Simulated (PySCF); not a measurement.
# How the numerical set-up moves the result for LiAt, part 2 of 3

PySCF 2.14.0; each run moves one setting of the base script, with the edits that it forces. Earlier steps stand in the parts before.

### 4 Sbkjc

Run 2 changes basis set: def2-svpd → sbkjc. The core potential changes with it: totals don't compare.

Contents of input.py:

```python
from pyscf import gto, dft
from pyscf.geomopt.geometric_solver import optimize

mol = gto.M(
    atom='Li 0 0 0; At 0 0 2.52',
    basis='sbkjc',
    ecp={'Li': 'sbkjc', 'At': 'sbkjc'},
    charge=0,
    spin=0,
    verbose=4,
)
mf = dft.RKS(mol, xc='pw91')
mf.kernel()
g = mf.nuc_grad_method()
g.grid_response = True
mol_eq = optimize(g.as_scanner(), maxsteps=30)
print('optimised geometry (angstrom)')
print(mol_eq.tostring('raw'))
print('orbital energies (hartree):', mf.mo_energy[..., max(0, mol.nelec[1]-3):mol.nelec[0]+3].round(4))
```

On the command line:

```console
> OMP_NUM_THREADS=1 python input.py
```

What it wrote:

```text
PySCF version 2.14.0

[INPUT] verbose = 4
[INPUT] num. atoms = 2
[INPUT] num. electrons = 8
[INPUT] charge = 0
[INPUT] spin (= nelec alpha-beta = 2S) = 0
[INPUT] symmetry False subgroup None
[INPUT] Mole.unit = angstrom
[INPUT] Symbol           X                Y                Z      unit          X                Y                Z       unit  Magmom
[INPUT]  1 Li     0.000000000000   0.000000000000   0.000000000000 AA    0.000000000000   0.000000000000   0.000000000000 Bohr   0.0
[INPUT]  2 At     0.000000000000   0.000000000000   2.520000000000 AA    0.000000000000   0.000000000000   4.762109833904 Bohr   0.0

nuclear repulsion = 1.469936697
number of shells = 8
number of NR pGTOs = 36
number of NR cGTOs = 16
basis = sbkjc
ecp = {'Li': 'sbkjc', 'At': 'sbkjc'}

******** <class 'pyscf.dft.rks.RKS'> ********
method = RKS
initial guess = minao
damping factor = 0
level_shift factor = 0
DIIS = <class 'pyscf.scf.diis.CDIIS'>
diis_start_cycle = 1
diis_space = 8
diis_damp = 0
SCF conv_tol = 1e-09
SCF conv_tol_grad = None
SCF max_cycles = 50
direct_scf = True
direct_scf_tol = 1e-13
XC library pyscf.dft.libxc version 7.0.0
    S. Lehtola, C. Steigemann, M. J.T. Oliveira, and M. A.L. Marques.,  SoftwareX 7, 1–5 (2018)
XC functionals = pw91
    J. P. Perdew. In P. Ziesche and H. Eschrig, editors, Proceedings of the 75. WE-Heraeus-Seminar and 21st Annual International Symposium on Electronic Structure of Solids, 11. Berlin, 1991. Akademie Verlag.
    J. P. Perdew, J. A. Chevary, S. H. Vosko, K. A. Jackson, M. R. Pederson, D. J. Singh, and C. Fiolhais.,  Phys. Rev. B 46, 6671 (1992)
    J. P. Perdew, J. A. Chevary, S. H. Vosko, K. A. Jackson, M. R. Pederson, D. J. Singh, and C. Fiolhais.,  Phys. Rev. B 48, 4978 (1993)
    J. P. Perdew. In P. Ziesche and H. Eschrig, editors, Proceedings of the 75. WE-Heraeus-Seminar and 21st Annual International Symposium on Electronic Structure of Solids, 11. Berlin, 1991. Akademie Verlag.
    J. P. Perdew, J. A. Chevary, S. H. Vosko, K. A. Jackson, M. R. Pederson, D. J. Singh, and C. Fiolhais.,  Phys. Rev. B 46, 6671 (1992)
    J. P. Perdew, J. A. Chevary, S. H. Vosko, K. A. Jackson, M. R. Pederson, D. J. Singh, and C. Fiolhais.,  Phys. Rev. B 48, 4978 (1993)
radial grids:
    Treutler-Ahlrichs [JCP 102, 346 (1995); DOI:10.1063/1.469408] (M4) radial grids

becke partition: Becke, JCP 88, 2547 (1988); DOI:10.1063/1.454033
pruning grids: <function nwchem_prune>
grids dens level: 3
symmetrized grids: False
atomic radii adjust function: <function treutler_atomic_radii_adjust>
small_rho_cutoff = 0
Set gradient conv threshold to 3.16228e-05
Initial guess from minao.
tot grids = 37736
init E= -11.3058875600684
  HOMO = -0.204447580391814  LUMO = -0.0756980278835866  gap/eV = 3.50345
cycle= 1 E= -11.4560864926162  delta_E= -0.15  |g|= 0.037  |ddm|= 1.77
  HOMO = -0.18406077330929  LUMO = -0.0835045376487628  gap/eV = 2.73627
cycle= 2 E= -11.4567720550445  delta_E= -0.000686  |g|= 0.0325  |ddm|= 0.316
  HOMO = -0.192904316938568  LUMO = -0.0812292531266329  gap/eV = 3.03883
cycle= 3 E= -11.4576362941285  delta_E= -0.000864  |g|= 0.00608  |ddm|= 0.129
  HOMO = -0.190476397586619  LUMO = -0.0806620048733253  gap/eV = 2.98820
cycle= 4 E= -11.4576630241015  delta_E= -2.67e-05  |g|= 0.000407  |ddm|= 0.0207
  HOMO = -0.190636936423123  LUMO = -0.0807714743847263  gap/eV = 2.98959
cycle= 5 E= -11.4576631449044  delta_E= -1.21e-07  |g|= 3.5e-06  |ddm|= 0.0013
  HOMO = -0.190637862639298  LUMO = -0.0807786446720282  gap/eV = 2.98942
cycle= 6 E= -11.4576631449189  delta_E= -1.45e-11  |g|= 1.88e-07  |ddm|= 2.17e-05
  HOMO = -0.190637774119589  LUMO = -0.0807785522837966  gap/eV = 2.98942
Extra cycle  E= -11.4576631449189  delta_E= 1.78e-15  |g|= 1.58e-07  |ddm|= 1.05e-06
converged SCF energy = -11.4576631449189
Create scanner for <class 'pyscf.grad.rks.Gradients'>
Create scanner for <class 'pyscf.dft.rks.RKS'>
input.py

Current date and time:

#|     Arguments passed to driver run_optimizer():      |#
logIni                    <dir>
maxiter                   30
----------------------------------------------------------
Custom engine selected.
Bonds will be generated from interatomic distances less than 1.20 times sum of covalent radii
6 internal coordinates being used (instead of 6 Cartesians)
Internal coordinate system (atoms numbered from 1):
Distance 1-2
Translation-X 1-2
Translation-Y 1-2
Translation-Z 1-2
Rotation-A 1-2
Rotation-B 1-2
Rotation-C 1-2
> ===== Optimization Info: ====
> Job type: Energy minimization
> Maximum number of optimization cycles: 30
> Initial / maximum trust radius (Angstrom): 0.100 / 0.300
> Convergence Criteria:
> Will converge when all 5 criteria are reached:
>  |Delta-E| < 1.00e-06
>  RMS-Grad  < 3.00e-04
>  Max-Grad  < 4.50e-04
>  RMS-Disp  < 1.20e-03
>  Max-Disp  < 1.80e-03
> === End Optimization Info ===

Geometry optimization cycle 1
Cartesian coordinates (Angstrom)
 Atom        New coordinates             dX        dY        dZ
  Li   0.000000   0.000000   0.000000    0.000000  0.000000  0.000000
  At   0.000000   0.000000   2.520000    0.000000  0.000000  0.000000

WARN: Mole.unit (angstrom) is changed to Bohr

New geometry
   1 Li     0.000000000000   0.000000000000   0.000000000000 AA    0.000000000000   0.000000000000   0.000000000000 Bohr
   2 At     0.000000000000   0.000000000000   2.520000000000 AA    0.000000000000   0.000000000000   4.762109833904 Bohr

******** <class 'pyscf.scf.hf.RKS_Scanner'> ********
method = RKS_Scanner
initial guess = minao
damping factor = 0
level_shift factor = 0
DIIS = <class 'pyscf.scf.diis.CDIIS'>
diis_start_cycle = 1
diis_space = 8
diis_damp = 0
SCF conv_tol = 1e-09
SCF conv_tol_grad = None
SCF max_cycles = 50
direct_scf = True
direct_scf_tol = 1e-13
XC library pyscf.dft.libxc version 7.0.0
    S. Lehtola, C. Steigemann, M. J.T. Oliveira, and M. A.L. Marques.,  SoftwareX 7, 1–5 (2018)
XC functionals = pw91
    J. P. Perdew. In P. Ziesche and H. Eschrig, editors, Proceedings of the 75. WE-Heraeus-Seminar and 21st Annual International Symposium on Electronic Structure of Solids, 11. Berlin, 1991. Akademie Verlag.
    J. P. Perdew, J. A. Chevary, S. H. Vosko, K. A. Jackson, M. R. Pederson, D. J. Singh, and C. Fiolhais.,  Phys. Rev. B 46, 6671 (1992)
    J. P. Perdew, J. A. Chevary, S. H. Vosko, K. A. Jackson, M. R. Pederson, D. J. Singh, and C. Fiolhais.,  Phys. Rev. B 48, 4978 (1993)
    J. P. Perdew. In P. Ziesche and H. Eschrig, editors, Proceedings of the 75. WE-Heraeus-Seminar and 21st Annual International Symposium on Electronic Structure of Solids, 11. Berlin, 1991. Akademie Verlag.
    J. P. Perdew, J. A. Chevary, S. H. Vosko, K. A. Jackson, M. R. Pederson, D. J. Singh, and C. Fiolhais.,  Phys. Rev. B 46, 6671 (1992)
    J. P. Perdew, J. A. Chevary, S. H. Vosko, K. A. Jackson, M. R. Pederson, D. J. Singh, and C. Fiolhais.,  Phys. Rev. B 48, 4978 (1993)
radial grids:
    Treutler-Ahlrichs [JCP 102, 346 (1995); DOI:10.1063/1.469408] (M4) radial grids

becke partition: Becke, JCP 88, 2547 (1988); DOI:10.1063/1.454033
pruning grids: <function nwchem_prune>
grids dens level: 3
symmetrized grids: False
atomic radii adjust function: <function treutler_atomic_radii_adjust>
small_rho_cutoff = 0
Set gradient conv threshold to 3.16228e-05
tot grids = 37736
init E= -11.4576631449189
  HOMO = -0.190637878023292  LUMO = -0.0807785598657972  gap/eV = 2.98942
cycle= 1 E= -11.4576631449189  delta_E= 1.78e-15  |g|= 1.72e-07  |ddm|= 1.04e-06
  HOMO = -0.190637768777281  LUMO = -0.0807785634628255  gap/eV = 2.98942
Extra cycle  E= -11.4576631449189  delta_E= 2.13e-14  |g|= 1.92e-07  |ddm|= 1.16e-06
converged SCF energy = -11.4576631449189

******** <class 'pyscf.grad.rhf.Gradients_Scanner'> for <class 'pyscf.scf.hf.RKS_Scanner'> ********
unit = Eh/Bohr
grid_response = True
--------------- RKS_Scanner gradients ---------------
         x                y                z
0 Li    -0.0000000000     0.0000000000     0.0019650219
1 At     0.0000000000    -0.0000000000    -0.0019650219
----------------------------------------------
cycle 1: E = -11.4576631449  dE = -11.4577  norm(grad) = 0.00277896
Step    0 : Gradient = 1.965e-03/1.965e-03 (rms/max) Energy = -11.4576631449
Hessian Eigenvalues: 5.00000e-02 5.00000e-02 5.00000e-02 ... 5.00000e-02 5.00000e-02 5.09765e-02

Geometry optimization cycle 2
Cartesian coordinates (Angstrom)
 Atom        New coordinates             dX        dY        dZ
  Li   0.000000  -0.000000  -0.010199    0.000000 -0.000000 -0.010199
  At  -0.000000   0.000000   2.530199   -0.000000  0.000000  0.010199
New geometry
   1 Li     0.000000000000  -0.000000000000  -0.010199259432 AA    0.000000000000  -0.000000000000  -0.019273807000 Bohr
   2 At    -0.000000000000   0.000000000000   2.530199259432 AA   -0.000000000000   0.000000000000   4.781383640904 Bohr

******** <class 'pyscf.scf.hf.RKS_Scanner'> ********
method = RKS_Scanner
initial guess = minao
damping factor = 0
level_shift factor = 0
DIIS = <class 'pyscf.scf.diis.CDIIS'>
diis_start_cycle = 1
diis_space = 8
diis_damp = 0
SCF conv_tol = 1e-09
SCF conv_tol_grad = None
SCF max_cycles = 50
direct_scf = True
direct_scf_tol = 1e-13
XC library pyscf.dft.libxc version 7.0.0
    S. Lehtola, C. Steigemann, M. J.T. Oliveira, and M. A.L. Marques.,  SoftwareX 7, 1–5 (2018)
XC functionals = pw91
    J. P. Perdew. In P. Ziesche and H. Eschrig, editors, Proceedings of the 75. WE-Heraeus-Seminar and 21st Annual International Symposium on Electronic Structure of Solids, 11. Berlin, 1991. Akademie Verlag.
    J. P. Perdew, J. A. Chevary, S. H. Vosko, K. A. Jackson, M. R. Pederson, D. J. Singh, and C. Fiolhais.,  Phys. Rev. B 46, 6671 (1992)
    J. P. Perdew, J. A. Chevary, S. H. Vosko, K. A. Jackson, M. R. Pederson, D. J. Singh, and C. Fiolhais.,  Phys. Rev. B 48, 4978 (1993)
    J. P. Perdew. In P. Ziesche and H. Eschrig, editors, Proceedings of the 75. WE-Heraeus-Seminar and 21st Annual International Symposium on Electronic Structure of Solids, 11. Berlin, 1991. Akademie Verlag.
    J. P. Perdew, J. A. Chevary, S. H. Vosko, K. A. Jackson, M. R. Pederson, D. J. Singh, and C. Fiolhais.,  Phys. Rev. B 46, 6671 (1992)
    J. P. Perdew, J. A. Chevary, S. H. Vosko, K. A. Jackson, M. R. Pederson, D. J. Singh, and C. Fiolhais.,  Phys. Rev. B 48, 4978 (1993)
radial grids:
    Treutler-Ahlrichs [JCP 102, 346 (1995); DOI:10.1063/1.469408] (M4) radial grids

becke partition: Becke, JCP 88, 2547 (1988); DOI:10.1063/1.454033
pruning grids: <function nwchem_prune>
grids dens level: 3
symmetrized grids: False
atomic radii adjust function: <function treutler_atomic_radii_adjust>
small_rho_cutoff = 0
Set gradient conv threshold to 3.16228e-05
tot grids = 37736
init E= -11.456184092269
  HOMO = -0.191066237664551  LUMO = -0.0818232400212057  gap/eV = 2.97265
cycle= 1 E= -11.4577002173791  delta_E= -0.00152  |g|= 0.00132  |ddm|= 0.0316
  HOMO = -0.189600216255283  LUMO = -0.0811423459212205  gap/eV = 2.95129
cycle= 2 E= -11.4577008977606  delta_E= -6.8e-07  |g|= 0.00085  |ddm|= 0.00715
  HOMO = -0.18996829884506  LUMO = -0.0811872989433583  gap/eV = 2.96008
cycle= 3 E= -11.4577013824957  delta_E= -4.85e-07  |g|= 0.000244  |ddm|= 0.00322
  HOMO = -0.189913169325196  LUMO = -0.0812076105555537  gap/eV = 2.95803
cycle= 4 E= -11.4577014322546  delta_E= -4.98e-08  |g|= 9.11e-06  |ddm|= 0.000927
  HOMO = -0.189915078530322  LUMO = -0.0812063267956477  gap/eV = 2.95812
cycle= 5 E= -11.4577014323334  delta_E= -7.88e-11  |g|= 9.35e-08  |ddm|= 3.87e-05
  HOMO = -0.189915158706161  LUMO = -0.0812064308314694  gap/eV = 2.95812
Extra cycle  E= -11.4577014323334  delta_E= 5.33e-15  |g|= 7.65e-08  |ddm|= 6.18e-07
converged SCF energy = -11.4577014323334

******** <class 'pyscf.grad.rhf.Gradients_Scanner'> for <class 'pyscf.scf.hf.RKS_Scanner'> ********
unit = Eh/Bohr
grid_response = True
--------------- RKS_Scanner gradients ---------------
         x                y                z
0 Li     0.0000000000    -0.0000000000     0.0000460918
1 At    -0.0000000000     0.0000000000    -0.0000460918
----------------------------------------------
cycle 2: E = -11.4577014323  dE = -3.82874e-05  norm(grad) = 6.51837e-05
Step    1 : Displace = 1.020e-02/1.020e-02 (rms/max) Trust = 1.000e-01 (=) Grad = 4.609e-05/4.609e-05 (rms/max) E (change) = -11.4577014323 (-3.829e-05) Quality = 1.011
Hessian Eigenvalues: 4.97808e-02 5.00000e-02 5.00000e-02 ... 5.00000e-02 5.00000e-02 5.00000e-02

Geometry optimization cycle 3
Cartesian coordinates (Angstrom)
 Atom        New coordinates             dX        dY        dZ
  Li   0.000000   0.000000  -0.010444   -0.000000  0.000000 -0.000245
  At  -0.000000  -0.000000   2.530444    0.000000 -0.000000  0.000245
New geometry
   1 Li     0.000000000000   0.000000000000  -0.010444241014 AA    0.000000000000   0.000000000000  -0.019736755096 Bohr
   2 At    -0.000000000000  -0.000000000000   2.530444241014 AA   -0.000000000000  -0.000000000000   4.781846589000 Bohr

******** <class 'pyscf.scf.hf.RKS_Scanner'> ********
method = RKS_Scanner
initial guess = minao
damping factor = 0
level_shift factor = 0
DIIS = <class 'pyscf.scf.diis.CDIIS'>
diis_start_cycle = 1
diis_space = 8
diis_damp = 0
SCF conv_tol = 1e-09
SCF conv_tol_grad = None
SCF max_cycles = 50
direct_scf = True
direct_scf_tol = 1e-13
XC library pyscf.dft.libxc version 7.0.0
    S. Lehtola, C. Steigemann, M. J.T. Oliveira, and M. A.L. Marques.,  SoftwareX 7, 1–5 (2018)
XC functionals = pw91
    J. P. Perdew. In P. Ziesche and H. Eschrig, editors, Proceedings of the 75. WE-Heraeus-Seminar and 21st Annual International Symposium on Electronic Structure of Solids, 11. Berlin, 1991. Akademie Verlag.
    J. P. Perdew, J. A. Chevary, S. H. Vosko, K. A. Jackson, M. R. Pederson, D. J. Singh, and C. Fiolhais.,  Phys. Rev. B 46, 6671 (1992)
    J. P. Perdew, J. A. Chevary, S. H. Vosko, K. A. Jackson, M. R. Pederson, D. J. Singh, and C. Fiolhais.,  Phys. Rev. B 48, 4978 (1993)
    J. P. Perdew. In P. Ziesche and H. Eschrig, editors, Proceedings of the 75. WE-Heraeus-Seminar and 21st Annual International Symposium on Electronic Structure of Solids, 11. Berlin, 1991. Akademie Verlag.
    J. P. Perdew, J. A. Chevary, S. H. Vosko, K. A. Jackson, M. R. Pederson, D. J. Singh, and C. Fiolhais.,  Phys. Rev. B 46, 6671 (1992)
    J. P. Perdew, J. A. Chevary, S. H. Vosko, K. A. Jackson, M. R. Pederson, D. J. Singh, and C. Fiolhais.,  Phys. Rev. B 48, 4978 (1993)
radial grids:
    Treutler-Ahlrichs [JCP 102, 346 (1995); DOI:10.1063/1.469408] (M4) radial grids

becke partition: Becke, JCP 88, 2547 (1988); DOI:10.1063/1.454033
pruning grids: <function nwchem_prune>
grids dens level: 3
symmetrized grids: False
atomic radii adjust function: <function treutler_atomic_radii_adjust>
small_rho_cutoff = 0
Set gradient conv threshold to 3.16228e-05
tot grids = 37736
init E= -11.4576658766879
  HOMO = -0.189925548860446  LUMO = -0.0812317183420028  gap/eV = 2.95771
cycle= 1 E= -11.4577014530736  delta_E= -3.56e-05  |g|= 3.15e-05  |ddm|= 0.000745
  HOMO = -0.189890323234368  LUMO = -0.081215141717258  gap/eV = 2.95720
cycle= 2 E= -11.4577014534575  delta_E= -3.84e-10  |g|= 2.04e-05  |ddm|= 0.00017
  HOMO = -0.189904550019105  LUMO = -0.0812168607094444  gap/eV = 2.95754
Extra cycle  E= -11.457701453419  delta_E= 3.85e-11  |g|= 2.1e-05  |ddm|= 0.000124
converged SCF energy = -11.457701453419

******** <class 'pyscf.grad.rhf.Gradients_Scanner'> for <class 'pyscf.scf.hf.RKS_Scanner'> ********
unit = Eh/Bohr
grid_response = True
--------------- RKS_Scanner gradients ---------------
         x                y                z
0 Li    -0.0000000000     0.0000000000     0.0000022807
1 At     0.0000000000    -0.0000000000    -0.0000022807
----------------------------------------------
cycle 3: E = -11.4577014534  dE = -2.10856e-08  norm(grad) = 3.22545e-06
Step    2 : Displace = 2.450e-04/2.450e-04 (rms/max) Trust = 1.414e-01 (+) Grad = 2.281e-06/2.281e-06 (rms/max) E (change) = -11.4577014534 (-2.109e-08) Quality = 0.988
Hessian Eigenvalues: 4.97808e-02 5.00000e-02 5.00000e-02 ... 5.00000e-02 5.00000e-02 5.00000e-02
Converged! =D

    #| If this code has benefited your research, please support us by citing: |#
    #| Wang, L.-P.; Song, C.C. (2016) "Geometry optimization made simple with |#
    #| translation and rotation coordinates", J. Chem, Phys. 144, 214108.     |#
    #|                                     |#
optimised geometry (angstrom)
Li          0.00000000        0.00000000       -0.01044424
At         -0.00000000       -0.00000000        2.53044424
orbital energies (hartree): [-0.2219 -0.1906 -0.1906 -0.0808 -0.0243 -0.0243]
```

It took 2.5 s on 1 thread of Arm Neoverse V1, shared host.

Result: at the starting geometry E(SCF) = -11.457663 Eh, 6 cycles, optimised bond 2.541 Å in 3 steps; the optimisation lowers the energy by 0.001 eV.

Relaxation path:

```csv
step,energy from step 1 (hartree)
1,0.000000
2,-0.000038
3,-0.000038
```

The bond:

```csv
bond,before (Å),after (Å),change (Å)
Li1–At2,2.520,2.541,+0.021
```

[end of part 2 of 3]
